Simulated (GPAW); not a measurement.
Input of a GPAW 26.7.0 run:

run.py

```python
from ase import Atoms
from ase.dft.bandgap import bandgap
from ase.io import write
from ase.units import GPa
from gpaw import GPAW, PW, setup_paths

setup_paths.insert(0, '.')

atoms = Atoms(['Co', 'Mn'],
              cell=[[2.8536, 0.0, 0.0],
                    [0.0, 2.8536, 0.0],
                    [0.0, 0.0, 2.8536]],
              scaled_positions=[[0.5, 0.5, 0.5],
                                [0.0, 0.0, 0.0]],
              pbc=True)
atoms.set_initial_magnetic_moments([2.0, 4.0])

calc = GPAW(mode=PW(600),
            xc='PBEsol',
            kpts={'size': (9, 9, 9), 'gamma': True},
            occupations={'name': 'fermi-dirac', 'width': 0.05},
            setups={'Co': ':d,2.0'},
            nbands=24,
            convergence={'density': 1e-05, 'energy': 1e-05},
            maxiter=150,
            txt='gpaw.txt')
atoms.calc = calc
energy = atoms.get_potential_energy()
forces = atoms.get_forces()
stress = atoms.get_stress()
calc.write('gs.gpw')
write('result.traj', atoms)
print(f'Energy: {energy:.6f} eV')
print('Forces (eV/A):')
print(forces.round(4))
print('Stress (GPa):', (stress / GPa).round(3))
print('Moments:', calc.get_magnetic_moments().round(3))
print('Fermi level:', round(calc.get_fermi_level(), 4), 'eV')
print(f'Gap: {bandgap(calc)[0]:.4f} eV, direct: {bandgap(calc, direct=True)[0]:.4f} eV')

path = atoms.cell.bandpath('GXMGRX,MR', npoints=100, eps=1e-4)
bs_calc = calc.fixed_density(kpts=path, symmetry='off', nbands=34,
                             convergence={'bands': 'CBM+6.0', 'eigenstates': 1e-6}, txt='bands.txt')
bs = bs_calc.band_structure()
bs.write('bs.json')
print(f'Gap on the path: {bandgap(bs_calc)[0]:.4f} eV')
```

Potentials or basis: PAW data sets generated in the run's folder for this functional, pw.

The run is started by

```bash
$ gpaw-setup -f PBEsol Co Mn
$ OMP_NUM_THREADS=1 python run.py
```

Q: What does it give for the site moments?

A: Co +1.62; Mn +2.46 μB.

Q: Predict the band gap along the path.

A: None (metal or under the smearing width).

Q: Estimate the pressure.

A: -8.3 GPa.

Q: What does it give for the net moment?

A: 4.06 μB per cell.

Levels at the corners of the path, in eV from the Fermi level:
Spin up:
| point | band 12 | band 13 | band 14 | band 15 | band 16 |
| --- | --- | --- | --- | --- | --- |
| Γ | -1.29 | 0.23 | 0.23 | 0.23 | 9.64 |
| X | -1.43 | -1.43 | -0.91 | -0.52 | 0.96 |
| M | -0.10 | 0.39 | 0.39 | 0.41 | 0.41 |
| Γ | -1.29 | 0.23 | 0.23 | 0.23 | 9.64 |
| R | -2.16 | -0.05 | -0.05 | 8.20 | 8.20 |
| X | -1.43 | -1.43 | -0.91 | -0.52 | 0.96 |
| M | -0.10 | 0.39 | 0.39 | 0.41 | 0.41 |
| R | -2.16 | -0.05 | -0.05 | 8.20 | 8.20 |
Spin down:
| point | band 7 | band 8 | band 9 | band 10 | band 11 | band 12 | band 13 | band 14 |
| --- | --- | --- | --- | --- | --- | --- | --- | --- |
| Γ | -2.72 | -0.87 | -0.87 | -0.87 | 1.96 | 1.96 | 2.52 | 2.52 |
| X | -0.97 | -0.97 | -0.64 | -0.33 | -0.27 | 0.67 | 0.67 | 1.84 |
| M | -1.96 | -1.96 | 0.62 | 0.62 | 1.62 | 1.66 | 1.77 | 2.64 |
| Γ | -2.72 | -0.87 | -0.87 | -0.87 | 1.96 | 1.96 | 2.52 | 2.52 |
| R | -2.31 | -1.60 | -1.60 | -1.60 | 1.81 | 1.81 | 2.80 | 2.80 |
| X | -0.97 | -0.97 | -0.64 | -0.33 | -0.27 | 0.67 | 0.67 | 1.84 |
| M | -1.96 | -1.96 | 0.62 | 0.62 | 1.62 | 1.66 | 1.77 | 2.64 |
| R | -2.31 | -1.60 | -1.60 | -1.60 | 1.81 | 1.81 | 2.80 | 2.80 |

Caveat: the U is typed as a test and isn't derived for this compound. The state reached can hang on the start; a lower one may exist.

The PBEsol+U band structure behind this (2 atoms in its input) took 1.7 min of wall time on one thread of Arm Neoverse V1. The host was shared with other jobs.
